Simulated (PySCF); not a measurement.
**From one method to the next for LiBi (triplet)**

What do other methods print for LiBi (triplet)?

The runs use PySCF 2.14.0; method and basis as typed in the scripts.

2 further runs of the same task are left out: 2 that didn't finish.

### 1 Where the work starts

LiBi (triplet): 2 atoms, charge 0, spin multiplicity 3.

Bond lengths: Li1–Bi2 2.745 Å.

### 2 The run that the others are compared with

Input file input.py:

```python
from pyscf import gto, dft

mol = gto.M(
    atom='Li 0 0 0; Bi 0 0 2.745',
    basis='sbkjc',
    ecp={'Li': 'sbkjc', 'Bi': 'sbkjc'},
    charge=0,
    spin=2,
    verbose=4,
)
mf = dft.UKS(mol, xc='o3lyp')
mf.kernel()
mf.dip_moment()
print('orbital energies (hartree):', [e[max(0, n-3):n+3].round(4) for e, n in zip(mf.mo_energy, mol.nelec)])
```

Launch:

```console
> OMP_NUM_THREADS=1 python input.py
```

The program printed:

```text
PySCF version 2.14.0

[INPUT] verbose = 4
[INPUT] num. atoms = 2
[INPUT] num. electrons = 6
[INPUT] charge = 0
[INPUT] spin (= nelec alpha-beta = 2S) = 2
[INPUT] symmetry False subgroup None
[INPUT] Mole.unit = angstrom
[INPUT] Symbol           X                Y                Z      unit          X                Y                Z       unit  Magmom
[INPUT]  1 Li     0.000000000000   0.000000000000   0.000000000000 AA    0.000000000000   0.000000000000   0.000000000000 Bohr   0.0
[INPUT]  2 Bi     0.000000000000   0.000000000000   2.745000000000 AA    0.000000000000   0.000000000000   5.187298211931 Bohr   0.0

nuclear repulsion = 0.963892916065574
number of shells = 8
number of NR pGTOs = 36
number of NR cGTOs = 16
basis = sbkjc
ecp = {'Li': 'sbkjc', 'Bi': 'sbkjc'}

******** <class 'pyscf.dft.uks.UKS'> ********
method = UKS
initial guess = minao
damping factor = 0
level_shift factor = 0
DIIS = <class 'pyscf.scf.diis.CDIIS'>
diis_start_cycle = 1
diis_space = 8
diis_damp = 0
SCF conv_tol = 1e-09
SCF conv_tol_grad = None
SCF max_cycles = 50
direct_scf = True
direct_scf_tol = 1e-13
number electrons alpha = 4  beta = 2
XC library pyscf.dft.libxc version 7.0.0
    S. Lehtola, C. Steigemann, M. J.T. Oliveira, and M. A.L. Marques.,  SoftwareX 7, 1–5 (2018)
XC functionals = o3lyp
    W.-M. Hoe, A. J. Cohen, and N. C. Handy.,  Chem. Phys. Lett. 341, 319–328 (2001)
    A. J. Cohen and N. C. Handy.,  Mol. Phys. 99, 607 (2001)
radial grids:
    Treutler-Ahlrichs [JCP 102, 346 (1995); DOI:10.1063/1.469408] (M4) radial grids

becke partition: Becke, JCP 88, 2547 (1988); DOI:10.1063/1.454033
pruning grids: <function nwchem_prune>
grids dens level: 3
symmetrized grids: False
atomic radii adjust function: <function treutler_atomic_radii_adjust>
small_rho_cutoff = 0
Set gradient conv threshold to 3.16228e-05
tot grids = 37168
init E= -5.55534536219699
[... the frontier-level lines of each cycle are left out ...]

cycle= 1 E= -5.69208759024791  delta_E= -0.137  |g|= 0.0285  |ddm|= 1.28
cycle= 2 E= -5.69381312030723  delta_E= -0.00173  |g|= 0.0199  |ddm|= 0.288
cycle= 3 E= -5.69463867781168  delta_E= -0.000826  |g|= 0.00495  |ddm|= 0.107
cycle= 4 E= -5.69471479551383  delta_E= -7.61e-05  |g|= 0.00108  |ddm|= 0.0312
cycle= 5 E= -5.69472181925163  delta_E= -7.02e-06  |g|= 0.00032  |ddm|= 0.0112
cycle= 6 E= -5.69472280767556  delta_E= -9.88e-07  |g|= 4.55e-05  |ddm|= 0.00543
cycle= 7 E= -5.69472282168935  delta_E= -1.4e-08  |g|= 2.7e-06  |ddm|= 0.000627
cycle= 8 E= -5.69472282173742  delta_E= -4.81e-11  |g|= 1.18e-07  |ddm|= 3.67e-05
Extra cycle  E= -5.69472282173746  delta_E= -3.46e-14  |g|= 6.82e-08  |ddm|= 1.21e-06
converged SCF energy = -5.69472282173746  <S^2> = 2.0098475  2S+1 = 3.0065578
Dipole moment(X, Y, Z, Debye): -0.00000, -0.00000, -6.08657
orbital energies (hartree): [array([-0.1713, -0.166 , -0.166 , -0.0649, -0.017 , -0.017 ]), array([-0.4703, -0.1515, -0.0902, -0.0902, -0.0621])]
```

Run time: 0.94 s. Hardware: 1 thread of Intel Xeon 6975P-C, shared host; peak memory 0.14 GiB.

In short: E(SCF) = -5.694723 Eh, 8 cycles, ⟨S²⟩ = 2.010, μ = 6.09 D.

The bond length is a typed value, not an optimised one. The triplet is typed in the script; nothing here shows that it is the ground state.

### 3 Frequency run (UHF)

Variant 1 changes step after the SCF: none → frequency; SCF type: UKS → UHF; functional: o3lyp → none (Hartree–Fock).

input.py, as its differences from that of step 2:

```diff
@@ -1,2 +1,3 @@
-from pyscf import gto, dft
+from pyscf import gto, scf
+from pyscf.hessian import thermo
 
@@ -10,4 +11,6 @@
 )
-mf = dft.UKS(mol, xc='o3lyp')
+mf = scf.UHF(mol)
 mf.kernel()
+hess = mf.Hessian().kernel()
+print('wavenumber (cm^-1) =', thermo.harmonic_analysis(mol, hess)['freq_wavenumber'].round(1))
 mf.dip_moment()
```

Launch:

```console
> OMP_NUM_THREADS=1 python input.py
```

The program printed:

```text
[... 20 set-up lines left out, the same as in an earlier log ...]
******** <class 'pyscf.scf.uhf.UHF'> ********
method = UHF
[... 14 set-up lines left out, the same as in an earlier log ...]
init E= -5.19666583175702
[... the frontier-level lines of each cycle are left out ...]

cycle= 1 E= -5.53029143824223  delta_E= -0.334  |g|= 0.0462  |ddm|= 1.26
cycle= 2 E= -5.53529401319479  delta_E= -0.005  |g|= 0.0155  |ddm|= 0.205
cycle= 3 E= -5.53620734463953  delta_E= -0.000913  |g|= 0.00644  |ddm|= 0.0879
cycle= 4 E= -5.53647276684197  delta_E= -0.000265  |g|= 0.00401  |ddm|= 0.0459
cycle= 5 E= -5.53665440538873  delta_E= -0.000182  |g|= 0.00254  |ddm|= 0.0486
cycle= 6 E= -5.53678283834772  delta_E= -0.000128  |g|= 0.00116  |ddm|= 0.0585
cycle= 7 E= -5.53681298287777  delta_E= -3.01e-05  |g|= 0.000392  |ddm|= 0.0318
cycle= 8 E= -5.53681531739855  delta_E= -2.33e-06  |g|= 3.83e-05  |ddm|= 0.00994
cycle= 9 E= -5.53681532478939  delta_E= -7.39e-09  |g|= 8.29e-06  |ddm|= 0.000529
cycle= 10 E= -5.53681532519709  delta_E= -4.08e-10  |g|= 1.56e-06  |ddm|= 0.000132
Extra cycle  E= -5.53681532520605  delta_E= -8.97e-12  |g|= 7.65e-07  |ddm|= 1.16e-05
converged SCF energy = -5.53681532520605  <S^2> = 2.0585094  2S+1 = 3.0387559
wavenumber (cm^-1) = [342.1]
Dipole moment(X, Y, Z, Debye): -0.00000, -0.00000, -6.34903
orbital energies (hartree): [array([-0.2686, -0.2686, -0.2652, -0.0046,  0.0337,  0.0337]), array([-0.5698, -0.2126, -0.0067,  0.0165,  0.0165])]
```

Wall time 1.2 s (1 thread of Intel Xeon 6975P-C, shared host).

Result: E(SCF) = -5.536815 Eh, 10 cycles, ⟨S²⟩ = 2.059, μ = 6.35 D, wavenumbers 342 cm⁻¹.

The bond length is a typed value, not an optimised one, so the wavenumber is not that of the minimum.

### 4 M062x

Variant 2 changes functional: o3lyp → m062x.

input.py, as its differences from that of step 2:

```diff
@@ -10,3 +10,3 @@
 )
-mf = dft.UKS(mol, xc='o3lyp')
+mf = dft.UKS(mol, xc='m062x')
 mf.kernel()
```

Launch:

```console
> OMP_NUM_THREADS=1 python input.py
```

The program printed:

```text
[... 37 set-up lines left out, the same as in an earlier log ...]
XC functionals = m062x
    Y. Zhao and D. G. Truhlar.,  Theor. Chem. Acc. 120, 215 (2008)
    Y. Zhao and D. G. Truhlar.,  Theor. Chem. Acc. 120, 215 (2008)
[... 11 set-up lines left out, the same as in an earlier log ...]
init E= -5.43988403958119
[... the frontier-level lines of each cycle are left out ...]

cycle= 1 E= -5.64604208037354  delta_E= -0.206  |g|= 0.0337  |ddm|= 1.25
cycle= 2 E= -5.6493274453892  delta_E= -0.00329  |g|= 0.00859  |ddm|= 0.242
cycle= 3 E= -5.64958481059261  delta_E= -0.000257  |g|= 0.00311  |ddm|= 0.0553
cycle= 4 E= -5.64962636985648  delta_E= -4.16e-05  |g|= 0.000938  |ddm|= 0.0224
cycle= 5 E= -5.649630564316  delta_E= -4.19e-06  |g|= 0.000262  |ddm|= 0.0064
cycle= 6 E= -5.64963119045638  delta_E= -6.26e-07  |g|= 3.77e-05  |ddm|= 0.00345
cycle= 7 E= -5.64963120277683  delta_E= -1.23e-08  |g|= 9.44e-06  |ddm|= 0.000471
cycle= 8 E= -5.64963120331387  delta_E= -5.37e-10  |g|= 1.12e-06  |ddm|= 9.57e-05
Extra cycle  E= -5.64963120332042  delta_E= -6.55e-12  |g|= 5.41e-07  |ddm|= 7.1e-06
converged SCF energy = -5.64963120332042  <S^2> = 2.0050992  2S+1 = 3.0033976
Dipole moment(X, Y, Z, Debye): -0.00000, -0.00000, -6.46117
orbital energies (hartree): [array([-0.2124, -0.2041, -0.2041, -0.0483,  0.0039,  0.0039]), array([-0.5343, -0.1956, -0.0798, -0.0798, -0.0435])]
```

Run time: 1.2 s. Hardware: 1 thread of Intel Xeon 6975P-C, shared host.

This run: E(SCF) = -5.649631 Eh, 8 cycles, ⟨S²⟩ = 2.005, μ = 6.46 D.

### 5 ROKS

Variant 3 changes SCF type: UKS → ROKS.

Input file input.py:

```python
from pyscf import gto, dft

mol = gto.M(
    atom='Li 0 0 0; Bi 0 0 2.745',
    basis='sbkjc',
    ecp={'Li': 'sbkjc', 'Bi': 'sbkjc'},
    charge=0,
    spin=2,
    verbose=4,
)
mf = dft.ROKS(mol, xc='o3lyp')
mf.kernel()
mf.dip_moment()
print('orbital energies (hartree):', mf.mo_energy[..., max(0, mol.nelec[1]-3):mol.nelec[0]+3].round(4))
```

Launch:

```console
> OMP_NUM_THREADS=1 python input.py
```

The program printed (excerpt; [...] marks lines left out):

```text
[lines on the frontier levels of each cycle are left out]
[... 20 set-up lines left out, the same as in an earlier log ...]
******** <class 'pyscf.dft.roks.ROKS'> ********
method = ROKS
[... 12 set-up lines left out, the same as in an earlier log ...]
num. doubly occ = 2  num. singly occ = 2
[... 16 set-up lines left out, the same as in an earlier log ...]
init E= -5.55534536219699
cycle= 1 E= -5.69208759024791  delta_E= -0.137  |g|= 0.0365  |ddm|= 1.28
cycle= 2 E= -5.69342439766046  delta_E= -0.00134  |g|= 0.0253  |ddm|= 0.281
cycle= 3 E= -5.69420234819892  delta_E= -0.000778  |g|= 0.00739  |ddm|= 0.11
cycle= 4 E= -5.69427725443423  delta_E= -7.49e-05  |g|= 0.000588  |ddm|= 0.0252
cycle= 5 E= -5.69427772162129  delta_E= -4.67e-07  |g|= 1.6e-05  |ddm|= 0.0028
cycle= 6 E= -5.69427772216798  delta_E= -5.47e-10  |g|= 4.12e-06  |ddm|= 0.000109
Extra cycle  E= -5.69427772217017  delta_E= -2.19e-12  |g|= 4.86e-06  |ddm|= 3.32e-05
converged SCF energy = -5.69427772217017
Dipole moment(X, Y, Z, Debye):  0.00000,  0.00000, -6.15303
orbital energies (hartree): [-0.4965 -0.1608 -0.1255 -0.1255 -0.0634 -0.0157 -0.0157]
```

Run time: 0.9 s. Hardware: 1 thread of Intel Xeon 6975P-C, shared host.

Outcome: E(SCF) = -5.694278 Eh (+0.0121 eV from the base), 6 cycles, μ = 6.15 D.

### 6 MP2 (UHF)

Variant 4 changes step after the SCF: none → mp2; SCF type: UKS → UHF; functional: o3lyp → none (Hartree–Fock).

input.py, as its differences from that of step 2:

```diff
@@ -1,2 +1,2 @@
-from pyscf import gto, dft
+from pyscf import gto, scf, mp
 
@@ -10,4 +10,5 @@
 )
-mf = dft.UKS(mol, xc='o3lyp')
+mf = scf.UHF(mol)
 mf.kernel()
+mp.MP2(mf).kernel()
 mf.dip_moment()
```

Launch:

```console
> OMP_NUM_THREADS=1 python input.py
```

The program printed:

```text
[... 36 set-up lines left out, the same as in an earlier log ...]
init E= -5.19666583175702
[... the frontier-level lines of each cycle are left out ...]

cycle= 1 E= -5.53029143824223  delta_E= -0.334  |g|= 0.0462  |ddm|= 1.26
cycle= 2 E= -5.53529401319479  delta_E= -0.005  |g|= 0.0155  |ddm|= 0.205
cycle= 3 E= -5.53620734463953  delta_E= -0.000913  |g|= 0.00644  |ddm|= 0.0879
cycle= 4 E= -5.53647276684197  delta_E= -0.000265  |g|= 0.00401  |ddm|= 0.0459
cycle= 5 E= -5.53665440538873  delta_E= -0.000182  |g|= 0.00254  |ddm|= 0.0486
cycle= 6 E= -5.53678283834772  delta_E= -0.000128  |g|= 0.00116  |ddm|= 0.0585
cycle= 7 E= -5.53681298287777  delta_E= -3.01e-05  |g|= 0.000392  |ddm|= 0.0318
cycle= 8 E= -5.53681531739855  delta_E= -2.33e-06  |g|= 3.83e-05  |ddm|= 0.00994
cycle= 9 E= -5.53681532478939  delta_E= -7.39e-09  |g|= 8.29e-06  |ddm|= 0.000529
cycle= 10 E= -5.53681532519709  delta_E= -4.08e-10  |g|= 1.56e-06  |ddm|= 0.000132
Extra cycle  E= -5.53681532520605  delta_E= -8.97e-12  |g|= 7.65e-07  |ddm|= 1.16e-05
converged SCF energy = -5.53681532520605  <S^2> = 2.0585094  2S+1 = 3.0387559

******** <class 'pyscf.mp.ump2.UMP2'> ********
nocc = (np.int64(4), np.int64(2)), nmo = (16, 16)
E(UMP2) = -5.55223984636452  E_corr = -0.0154245211584661
E(SCS-UMP2) = -5.55290415332452  E_corr = -0.0160888281184668
E_corr(same-spin) = -0.00279299685195285
E_corr(oppo-spin) = -0.0126315243065132
Dipole moment(X, Y, Z, Debye): -0.00000, -0.00000, -6.34903
orbital energies (hartree): [array([-0.2686, -0.2686, -0.2652, -0.0046,  0.0337,  0.0337]), array([-0.5698, -0.2126, -0.0067,  0.0165,  0.0165])]
```

Run time: 0.56 s. Hardware: 1 thread of Intel Xeon 6975P-C, shared host.

Outcome: E(SCF) = -5.536815 Eh, 10 cycles, E(MP2) − E(SCF) = -0.01542 Eh, ⟨S²⟩ = 2.059, μ = 6.35 D (of the SCF density).

### 7 Gradient

Variant 5 changes step after the SCF: none → gradient.

input.py, as its differences from that of step 2:

```diff
@@ -12,2 +12,5 @@
 mf.kernel()
+g = mf.nuc_grad_method()
+g.grid_response = True
+g.kernel()
 mf.dip_moment()
```

Launch:

```console
> OMP_NUM_THREADS=1 python input.py
```

The program printed:

```text
[... 51 set-up lines left out, the same as in an earlier log ...]
init E= -5.55534536219699
[... the frontier-level lines of each cycle are left out ...]

cycle= 1 E= -5.69208759024791  delta_E= -0.137  |g|= 0.0285  |ddm|= 1.28
cycle= 2 E= -5.69381312030723  delta_E= -0.00173  |g|= 0.0199  |ddm|= 0.288
cycle= 3 E= -5.69463867781168  delta_E= -0.000826  |g|= 0.00495  |ddm|= 0.107
cycle= 4 E= -5.69471479551383  delta_E= -7.61e-05  |g|= 0.00108  |ddm|= 0.0312
cycle= 5 E= -5.69472181925163  delta_E= -7.02e-06  |g|= 0.00032  |ddm|= 0.0112
cycle= 6 E= -5.69472280767556  delta_E= -9.88e-07  |g|= 4.55e-05  |ddm|= 0.00543
cycle= 7 E= -5.69472282168935  delta_E= -1.4e-08  |g|= 2.7e-06  |ddm|= 0.000627
cycle= 8 E= -5.69472282173742  delta_E= -4.81e-11  |g|= 1.18e-07  |ddm|= 3.67e-05
Extra cycle  E= -5.69472282173746  delta_E= -3.46e-14  |g|= 6.82e-08  |ddm|= 1.21e-06
converged SCF energy = -5.69472282173746  <S^2> = 2.0098475  2S+1 = 3.0065578

******** <class 'pyscf.grad.uks.Gradients'> for <class 'pyscf.dft.uks.UKS'> ********
unit = Eh/Bohr
grid_response = True
--------------- UKS gradients ---------------
         x                y                z
0 Li     0.0000000000     0.0000000000    -0.0015072162
1 Bi    -0.0000000000    -0.0000000000     0.0015072162
----------------------------------------------
Dipole moment(X, Y, Z, Debye): -0.00000, -0.00000, -6.08657
orbital energies (hartree): [array([-0.1713, -0.166 , -0.166 , -0.0649, -0.017 , -0.017 ]), array([-0.4703, -0.1515, -0.0902, -0.0902, -0.0621])]
```

Run time: 1.3 s. Hardware: 1 thread of Intel Xeon 6975P-C, shared host.

Result: E(SCF) = -5.694723 Eh (no change), 8 cycles, ⟨S²⟩ = 2.010, μ = 6.09 D, gradient on the second atom 0.0015 Eh/bohr.

### 8 Side by side

```tsv
run	E(SCF) (hartree)	from base (eV)	cycles	gap, α spin (eV)	SCF dipole (D)	after the SCF
base	-5.694723	0	8	2.75	6.09	n/a
frequency run (UHF)	-5.536815	not comparable	10	7.09	6.35	highest mode 342 cm⁻¹
m062x	-5.649631	not comparable	8	4.24	6.46	n/a
ROKS	-5.694278	+0.0121	6	n/a	6.15	n/a
MP2 (UHF)	-5.536815	not comparable	10	7.09	6.35	MP2 correlation -0.420 eV
gradient	-5.694723	0.0000	8	2.75	6.09	n/a
```

Wall time on 1 thread of Intel Xeon 6975P-C, shared host, start-up included: base 0.94 s; frequency run (UHF) 1.2 s; m062x 1.2 s; ROKS 0.9 s; MP2 (UHF) 0.56 s; gradient 1.3 s.

In words: The α-spin gap between the frontier levels is 2.8 eV with o3lyp (12 % exact exchange) and 4.2 eV with m062x (54 %): exact exchange opens it. Total energies of different functionals can't be compared with each other; differences within one functional can.
